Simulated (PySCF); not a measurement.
# ZrI₄: fields and orbitals

Aim: take ZrI₄ and analyse its density (charges, bond critical points, surface potential), see where an electron leaves and enters and measure its response to a uniform field.

Method: levels as typed in each script, gas phase, geometry from GFN2-xTB; program: PySCF 2.14.0.

### 1 Starting geometry

5 atoms, charge 0, spin multiplicity 1.

Bond lengths: I1–Zr2 2.790 Å, Zr2–I3 2.792 Å, Zr2–I4 2.794 Å, Zr2–I5 2.791 Å. Angles: I1–Zr2–I3 109.6°, I1–Zr2–I4 109.5°, I1–Zr2–I5 109.5°, I3–Zr2–I4 109.3°, I3–Zr2–I5 109.5°, I4–Zr2–I5 109.5°.

As a file:

```xyz
5

I    -1.72198   -1.49486   -1.61048
Zr   -0.00179    0.00017   -0.00106
I     1.72250    1.49487   -1.61057
I     1.49739   -1.71988    1.61082
I    -1.49656    1.71974    1.61103
```

### 2 Density, bond paths and surface potential (B3LYP/def2-svpd)

Input file input.py:

```python
import numpy as np
from pyscf import gto, scf, dft
from pyscf.scf import atom_ks, atom_hf
from scipy.linalg import block_diag

def solve(mol, dm0=None, hcore=None):
    mf = (dft.UKS if mol.spin else dft.RKS)(mol, xc='b3lyp')
    mf.grids.level = 3
    mf = mf.density_fit(auxbasis='def2-universal-jkfit')
    mf.conv_tol, mf.max_cycle = 1e-8, 80
    if hcore is not None:
        mf.get_hcore = lambda *args: hcore
    mf.kernel(dm0)
    if not mf.converged:
        mf = mf.newton().run(mf.mo_coeff, mf.mo_occ, max_cycle=30)
    assert mf.converged, 'SCF not converged'
    return mf

mol = gto.M(atom='''
I     -1.72198    -1.49486    -1.61048
Zr    -0.00179     0.00017    -0.00106
I      1.72250     1.49487    -1.61057
I      1.49739    -1.71988     1.61082
I     -1.49656     1.71974     1.61103
''', basis='def2-svpd', ecp={'I': 'def2-svpd', 'Zr': 'def2-svpd'}, charge=0, spin=0, verbose=4)
mf = solve(mol)
mf.analyze()
# spherically averaged free atoms, for the promolecule
atom_ks.AtomSphAverageRKS.init_guess_by_vsap = lambda self, mol=None: self.init_guess_by_minao(mol)  # core potentials
atm = atom_ks.get_atm_nrks(mol, xc='b3lyp')
pro = block_diag(*[(atm[a[0]][2] * atm[a[0]][3]) @ atm[a[0]][2].T for a in mol._atom])
np.savez('result.npz', e=mf.e_tot, c=mf.mo_coeff, occ=mf.mo_occ, eps=mf.mo_energy, pro=pro, dip=mf.dip_moment(verbose=0), s2=mf.spin_square()[0])
```

Launch:

```console
> OMP_NUM_THREADS=1 python input.py
```

The log of the run:

```text
[ENV] PYSCF_TMPDIR <dir>
[ENV] PYSCF_MAX_MEMORY 2200
[INPUT] verbose = 4
[INPUT] num. atoms = 5
[INPUT] num. electrons = 112
[INPUT] charge = 0
[INPUT] spin (= nelec alpha-beta = 2S) = 0
[INPUT] symmetry False subgroup None
[INPUT] Mole.unit = angstrom
[INPUT] Symbol           X                Y                Z      unit          X                Y                Z       unit  Magmom
[INPUT]  1 I     -1.721980000000  -1.494860000000  -1.610480000000 AA   -3.254070591979  -2.824875994567  -3.043366129090 Bohr   0.0
[INPUT]  2 Zr    -0.001790000000   0.000170000000  -0.001060000000 AA   -0.003382609763   0.000321253441  -0.002003109692 Bohr   0.0
[INPUT]  3 I      1.722500000000   1.494870000000  -1.610570000000 AA    3.255053249563   2.824894891829  -3.043536204441 Bohr   0.0
[INPUT]  4 I      1.497390000000  -1.719880000000   1.610820000000 AA    2.829657001662  -3.250102167117   3.044008635972 Bohr   0.0
[INPUT]  5 I     -1.496560000000   1.719740000000   1.611030000000 AA   -2.828088528979   3.249837605460   3.044405478458 Bohr   0.0

nuclear repulsion = 662.731699165019
number of shells = 64
number of NR pGTOs = 340
number of NR cGTOs = 174
basis = def2-svpd
ecp = {'I': 'def2-svpd', 'Zr': 'def2-svpd'}

******** <class 'pyscf.df.df_jk.DFRKS'> ********
method = DFRKS
initial guess = minao
damping factor = 0
level_shift factor = 0
DIIS = <class 'pyscf.scf.diis.CDIIS'>
diis_start_cycle = 1
diis_space = 8
diis_damp = 0
SCF conv_tol = 1e-08
SCF conv_tol_grad = None
SCF max_cycles = 80
direct_scf = False
XC library pyscf.dft.libxc version 7.0.0
    S. Lehtola, C. Steigemann, M. J.T. Oliveira, and M. A.L. Marques.,  SoftwareX 7, 1–5 (2018)
XC functionals = b3lyp
    P. J. Stephens, F. J. Devlin, C. F. Chabalowski, and M. J. Frisch.,  J. Phys. Chem. 98, 11623 (1994)
radial grids:
    Treutler-Ahlrichs [JCP 102, 346 (1995); DOI:10.1063/1.469408] (M4) radial grids

becke partition: Becke, JCP 88, 2547 (1988); DOI:10.1063/1.454033
pruning grids: <function nwchem_prune at 0xedfc0a05f100>
grids dens level: 3
symmetrized grids: False
atomic radii adjust function: <function treutler_atomic_radii_adjust at 0xedfc0a05f060>
small_rho_cutoff = 0
Set gradient conv threshold to 0.0001
Initial guess from minao.
tot grids = 110224
******** <class 'pyscf.df.df.DF'> ********
auxbasis = def2-universal-jkfit
init E= -1103.9567078887
  HOMO = -1.92934807438051  LUMO = -1.7314394302062  gap/eV = 5.38537
cycle= 1 E= -1233.10763953509  delta_E= -129  |g|=  5.8  |ddm|= 20.6

WARN: HOMO -0.0172784493034754 == LUMO -0.017141851693332

cycle= 2 E= -1225.77639337148  delta_E= 7.33  |g|= 6.59  |ddm|= 19.3
  HOMO = -0.150473007904568  LUMO = -0.0156839081785831  gap/eV = 3.66780
cycle= 3 E= -1235.2469093804  delta_E= -9.47  |g|= 2.86  |ddm|= 8.97
  HOMO = -0.331035857865919  LUMO = -0.228977673472491  gap/eV = 2.77714
cycle= 4 E= -1238.15376224904  delta_E= -2.91  |g|= 1.04  |ddm|= 4.65
  HOMO = -0.258452267906717  LUMO = -0.116285767121531  gap/eV = 3.86855
cycle= 5 E= -1238.48235158988  delta_E= -0.329  |g|= 0.301  |ddm|= 1.51
  HOMO = -0.273934452008035  LUMO = -0.13404131229494  gap/eV = 3.80669
cycle= 6 E= -1238.51127796619  delta_E= -0.0289  |g|= 0.113  |ddm|= 0.553
  HOMO = -0.280960510696931  LUMO = -0.133084489763699  gap/eV = 4.02391
cycle= 7 E= -1238.51622869623  delta_E= -0.00495  |g|= 0.0177  |ddm|= 0.22
  HOMO = -0.28203993924921  LUMO = -0.132704267227993  gap/eV = 4.06363
cycle= 8 E= -1238.51634590474  delta_E= -0.000117  |g|= 0.00557  |ddm|= 0.0355
  HOMO = -0.281841209763136  LUMO = -0.132856376859182  gap/eV = 4.05408
cycle= 9 E= -1238.51635587105  delta_E= -9.97e-06  |g|= 0.00174  |ddm|= 0.007
  HOMO = -0.281842183072491  LUMO = -0.132898974098829  gap/eV = 4.05295
cycle= 10 E= -1238.51635674021  delta_E= -8.69e-07  |g|= 0.000684  |ddm|= 0.00264
  HOMO = -0.281830023170596  LUMO = -0.13289917771135  gap/eV = 4.05261
cycle= 11 E= -1238.51635690667  delta_E= -1.66e-07  |g|= 0.000189  |ddm|= 0.00115
  HOMO = -0.281835947161071  LUMO = -0.13290763166459  gap/eV = 4.05255
cycle= 12 E= -1238.51635691886  delta_E= -1.22e-08  |g|= 4.93e-05  |ddm|= 0.000267
  HOMO = -0.281835062869394  LUMO = -0.132910115840885  gap/eV = 4.05245
cycle= 13 E= -1238.51635691972  delta_E= -8.56e-10  |g|= 5.75e-06  |ddm|= 7.37e-05
  HOMO = -0.281834544808933  LUMO = -0.132909731648759  gap/eV = 4.05245
Extra cycle  E= -1238.51635691972  delta_E= -1.82e-12  |g|= 6.38e-06  |ddm|= 1.84e-05
converged SCF energy = -1238.51635691972
**** SCF Summaries ****
Total Energy =                       -1238.516356919719328
Nuclear Repulsion Energy =             662.731699165019450
One-electron Energy =                -3473.613712391444096
Two-electron Energy =                 1572.365656306705205
Two-electron Coulomb Energy =         1667.561884448998626
DFT Exchange-Correlation Energy =      -95.196228142293535
HOMO-LUMO gap [eV] =                     4.052450578857860
**** MO energy ****
MO #1   energy= -6.85924941954888  occ= 2
MO #2   energy= -6.85914617029274  occ= 2
MO #3   energy= -6.85901245267308  occ= 2
MO #4   energy= -6.85889461807332  occ= 2
MO #5   energy= -4.87926358967289  occ= 2
MO #6   energy= -4.87916426592634  occ= 2
MO #7   energy= -4.87903487776884  occ= 2
MO #8   energy= -4.87892143195598  occ= 2
MO #9   energy= -4.87484903803038  occ= 2
MO #10  energy= -4.87484545079419  occ= 2
MO #11  energy= -4.87474436618546  occ= 2
MO #12  energy= -4.87473814615861  occ= 2
MO #13  energy= -4.87460479337684  occ= 2
MO #14  energy= -4.87460381983736  occ= 2
MO #15  energy= -4.87448446750843  occ= 2
MO #16  energy= -4.87448253804276  occ= 2
MO #17  energy= -2.22086539728395  occ= 2
MO #18  energy= -1.92813702813938  occ= 2
MO #19  energy= -1.92803065525335  occ= 2
MO #20  energy= -1.92789432683775  occ= 2
MO #21  energy= -1.92777238414342  occ= 2
MO #22  energy= -1.92638045920684  occ= 2
MO #23  energy= -1.92636630161588  occ= 2
MO #24  energy= -1.9262773184383   occ= 2
MO #25  energy= -1.92626263269066  occ= 2
MO #26  energy= -1.9261446337807   occ= 2
MO #27  energy= -1.92612751648574  occ= 2
MO #28  energy= -1.92602489580218  occ= 2
MO #29  energy= -1.92600991642231  occ= 2
MO #30  energy= -1.92240460693187  occ= 2
MO #31  energy= -1.92239206285811  occ= 2
MO #32  energy= -1.92229643285075  occ= 2
MO #33  energy= -1.92228369100599  occ= 2
MO #34  energy= -1.92215655482964  occ= 2
MO #35  energy= -1.92214390885777  occ= 2
MO #36  energy= -1.92203346115559  occ= 2
MO #37  energy= -1.9220210929913   occ= 2
MO #38  energy= -1.34901730903994  occ= 2
MO #39  energy= -1.34899889912546  occ= 2
MO #40  energy= -1.34899048046052  occ= 2
MO #41  energy= -0.708854694836343 occ= 2
MO #42  energy= -0.702790489237845 occ= 2
MO #43  energy= -0.702642202409137 occ= 2
MO #44  energy= -0.702482746227616 occ= 2
MO #45  energy= -0.357483924929717 occ= 2
MO #46  energy= -0.335578081922501 occ= 2
MO #47  energy= -0.335411895045336 occ= 2
MO #48  energy= -0.335293421795989 occ= 2
MO #49  energy= -0.313927208206022 occ= 2
MO #50  energy= -0.313859110922307 occ= 2
MO #51  energy= -0.30422481550135  occ= 2
MO #52  energy= -0.304183617666898 occ= 2
MO #53  energy= -0.304105290625618 occ= 2
MO #54  energy= -0.281982329831658 occ= 2
MO #55  energy= -0.281921570356511 occ= 2
...
pop of  2 I 6dyz          0.16086
pop of  2 I 6dz^2         0.16132
pop of  2 I 6dxz          0.15984
pop of  2 I 6dx2-y2       0.02257
pop of  3 I 4s            1.78286
pop of  3 I 5s            1.94586
pop of  3 I 6s            0.04762
pop of  3 I 7s            0.16121
pop of  3 I 8s            0.10893
pop of  3 I 4px           0.03176
pop of  3 I 4py           0.41741
pop of  3 I 4pz           0.41694
pop of  3 I 5px           1.79833
pop of  3 I 5py           1.61528
pop of  3 I 5pz           1.61507
pop of  3 I 6px           0.16369
pop of  3 I 6py           1.56325
pop of  3 I 6pz           1.50254
pop of  3 I 7px           1.41247
pop of  3 I 7py           0.01803
pop of  3 I 7pz           0.02203
pop of  3 I 8px           0.11880
pop of  3 I 8py           0.03022
pop of  3 I 8pz           0.03040
pop of  3 I 4dxy          1.73945
pop of  3 I 4dyz          1.73769
pop of  3 I 4dz^2         1.73909
pop of  3 I 4dxz          1.73773
pop of  3 I 4dx2-y2       1.99871
pop of  3 I 5dxy          0.10074
pop of  3 I 5dyz          0.10234
pop of  3 I 5dz^2         0.10176
pop of  3 I 5dxz          0.10355
pop of  3 I 5dx2-y2       0.00564
pop of  3 I 6dxy          0.16131
pop of  3 I 6dyz          0.16086
pop of  3 I 6dz^2         0.16089
pop of  3 I 6dxz          0.15982
pop of  3 I 6dx2-y2       0.02262
pop of  4 I 4s            1.78286
pop of  4 I 5s            1.94579
pop of  4 I 6s            0.04769
pop of  4 I 7s            0.16122
pop of  4 I 8s            0.10889
pop of  4 I 4px           0.03176
pop of  4 I 4py           0.41741
pop of  4 I 4pz           0.41693
pop of  4 I 5px           1.79836
pop of  4 I 5py           1.61528
pop of  4 I 5pz           1.61506
pop of  4 I 6px           0.16364
pop of  4 I 6py           1.56356
pop of  4 I 6pz           1.50151
pop of  4 I 7px           1.41129
pop of  4 I 7py           0.01803
pop of  4 I 7pz           0.02210
pop of  4 I 8px           0.11883
pop of  4 I 8py           0.03025
pop of  4 I 8pz           0.03041
pop of  4 I 4dxy          1.73946
pop of  4 I 4dyz          1.73769
pop of  4 I 4dz^2         1.73909
pop of  4 I 4dxz          1.73774
pop of  4 I 4dx2-y2       1.99871
pop of  4 I 5dxy          0.10070
pop of  4 I 5dyz          0.10231
pop of  4 I 5dz^2         0.10174
pop of  4 I 5dxz          0.10354
pop of  4 I 5dx2-y2       0.00565
pop of  4 I 6dxy          0.16133
pop of  4 I 6dyz          0.16090
pop of  4 I 6dz^2         0.16091
pop of  4 I 6dxz          0.15984
pop of  4 I 6dx2-y2       0.02266
 ** Mulliken atomic charges  **
charge of    0I =      0.16771
charge of    1Zr =     -0.66566
charge of    2I =      0.16601
charge of    3I =      0.16508
charge of    4I =      0.16686
Dipole moment(X, Y, Z, Debye): -0.01839,  0.00176, -0.00854
Spherically averaged atomic KS for {'I', 'Zr'}

******** <class 'pyscf.scf.atom_ks.AtomSphAverageRKS'> ********
method = AtomSphAverageRKS
initial guess = vsap
damping factor = 0
level_shift factor = 0
diis_start_cycle = 1
diis_space = 12
SCF conv_tol = 1e-09
SCF conv_tol_grad = None
SCF max_cycles = 50
direct_scf = True
direct_scf_tol = 1e-13
XC library pyscf.dft.libxc version 7.0.0
    S. Lehtola, C. Steigemann, M. J.T. Oliveira, and M. A.L. Marques.,  SoftwareX 7, 1–5 (2018)
XC functionals = b3lyp
    P. J. Stephens, F. J. Devlin, C. F. Chabalowski, and M. J. Frisch.,  J. Phys. Chem. 98, 11623 (1994)
radial grids:
    Treutler-Ahlrichs [JCP 102, 346 (1995); DOI:10.1063/1.469408] (M4) radial grids

becke partition: Becke, JCP 88, 2547 (1988); DOI:10.1063/1.454033
pruning grids: <function nwchem_prune at 0xedfc0a05f100>
grids dens level: 3
symmetrized grids: False
atomic radii adjust function: <function treutler_atomic_radii_adjust at 0xedfc0a05f060>
User specified grid scheme (100, 434)
small_rho_cutoff = 0
Set gradient conv threshold to 3.16228e-05
tot grids = 22968
init E= 396.215802733824
cycle= 1 E= 366.060154953373  delta_E= -30.2  |g|=    0  |ddm|= 8.28
cycle= 2 E= 365.677451585024  delta_E= -0.383  |g|=    0  |ddm|= 6.63
cycle= 3 E= 365.018752311547  delta_E= -0.659  |g|=    0  |ddm|= 2.75
cycle= 4 E= 365.00542903788  delta_E= -0.0133  |g|=    0  |ddm|= 1.03
cycle= 5 E= 364.99278474927  delta_E= -0.0126  |g|=    0  |ddm|= 0.489
cycle= 6 E= 364.992443496138  delta_E= -0.000341  |g|=    0  |ddm|= 0.158
cycle= 7 E= 364.992132019531  delta_E= -0.000311  |g|=    0  |ddm|= 0.0782
cycle= 8 E= 364.992124148325  delta_E= -7.87e-06  |g|=    0  |ddm|= 0.0238
cycle= 9 E= 364.992117052524  delta_E= -7.1e-06  |g|=    0  |ddm|= 0.0119
cycle= 10 E= 364.992116871607  delta_E= -1.81e-07  |g|=    0  |ddm|= 0.0036
cycle= 11 E= 364.992116708815  delta_E= -1.63e-07  |g|=    0  |ddm|= 0.0018
cycle= 12 E= 364.992116704658  delta_E= -4.16e-09  |g|=    0  |ddm|= 0.000546
cycle= 13 E= 364.992116700808  delta_E= -3.85e-09  |g|=    0  |ddm|= 0.000193
cycle= 14 E= 364.992116700744  delta_E= -6.39e-11  |g|=    0  |ddm|= 1.96e-05
Extra cycle  E= 364.992116700739  delta_E= -5.29e-12  |g|=    0  |ddm|= 1.89e-05
Atomic HF for atom  I  converged. SCF energy = 364.992116700739

******** <class 'pyscf.scf.atom_ks.AtomSphAverageRKS'> ********
method = AtomSphAverageRKS
initial guess = vsap
damping factor = 0
level_shift factor = 0
diis_start_cycle = 1
diis_space = 12
SCF conv_tol = 1e-09
SCF conv_tol_grad = None
SCF max_cycles = 50
direct_scf = True
direct_scf_tol = 1e-13
XC library pyscf.dft.libxc version 7.0.0
    S. Lehtola, C. Steigemann, M. J.T. Oliveira, and M. A.L. Marques.,  SoftwareX 7, 1–5 (2018)
XC functionals = b3lyp
    P. J. Stephens, F. J. Devlin, C. F. Chabalowski, and M. J. Frisch.,  J. Phys. Chem. 98, 11623 (1994)
radial grids:
    Treutler-Ahlrichs [JCP 102, 346 (1995); DOI:10.1063/1.469408] (M4) radial grids

becke partition: Becke, JCP 88, 2547 (1988); DOI:10.1063/1.454033
pruning grids: <function nwchem_prune at 0xedfc0a05f100>
grids dens level: 3
symmetrized grids: False
atomic radii adjust function: <function treutler_atomic_radii_adjust at 0xedfc0a05f060>
User specified grid scheme (100, 434)
small_rho_cutoff = 0
Set gradient conv threshold to 3.16228e-05
tot grids = 23792
init E= 621.887909465636
cycle= 1 E= 616.017244606233  delta_E= -5.87  |g|=    0  |ddm|=  2.9
cycle= 2 E= 615.991922812397  delta_E= -0.0253  |g|=    0  |ddm|= 3.04
cycle= 3 E= 615.919564332112  delta_E= -0.0724  |g|=    0  |ddm|= 1.19
cycle= 4 E= 615.919144466696  delta_E= -0.00042  |g|=    0  |ddm|= 0.331
cycle= 5 E= 615.918406944706  delta_E= -0.000738  |g|=    0  |ddm|= 0.136
cycle= 6 E= 615.918401893685  delta_E= -5.05e-06  |g|=    0  |ddm|= 0.0323
cycle= 7 E= 615.918393119031  delta_E= -8.77e-06  |g|=    0  |ddm|= 0.015
cycle= 8 E= 615.918393066682  delta_E= -5.23e-08  |g|=    0  |ddm|= 0.00318
cycle= 9 E= 615.918392975714  delta_E= -9.1e-08  |g|=    0  |ddm|= 0.00153
cycle= 10 E= 615.918392975183  delta_E= -5.31e-10  |g|=    0  |ddm|= 0.000314
Extra cycle  E= 615.918392974844  delta_E= -3.39e-10  |g|=    0  |ddm|= 0.000248
Atomic HF for atom  Zr  converged. SCF energy = 615.918392974844
```

Run time: 49 s. Hardware: 1 thread of Arm Neoverse V1, shared host; peak memory 0.74 GiB.

The free atoms at the end serve only for the promolecule density; their printed energies are not used.

### 3 What the saved matrices give

Deformation density: the molecule less spherical free atoms.

I1–Zr2 and Zr2–I3: +0.09 e/Å³ at the bond critical point (bond length 2.79 Å). In all, 1.1 electrons are displaced relative to the promolecule. A small or negative value marks a very polar bond or one between electron-rich atoms, whose free-atom densities already overlap strongly.

The highest Hirshfeld charge is on Zr2 (+0.41 e), the lowest on I1, I3, I4 and I5 (−0.10 e).

Topology of the density (QTAIM).

5 nuclei, 4 bond, 0 ring and 0 cage critical points: 5 − 4 + 0 − 0 = 1, as the Poincaré–Hopf relation requires.

```json
{"bond": "I1–Zr2 (×4)", "length (Å)": "2.790", "ρ (a.u.)": "0.057", "∇²ρ (a.u.)": "+0.06", "ε": "0.00", "H (a.u.)": "−0.015"}
```

Polar or intermediate (positive Laplacian, negative energy density H): ρ = 0.057, ∇²ρ = +0.06, H = −0.015 a.u.

On the 0.001 a.u. surface of the density.

The lowest local ionisation energy is 8.6 eV, 2.5 Å from I4, and at symmetry-equivalent points. For comparison, the highest occupied orbital lies at −7.7 eV.

(Continued in part 2 of 3.)
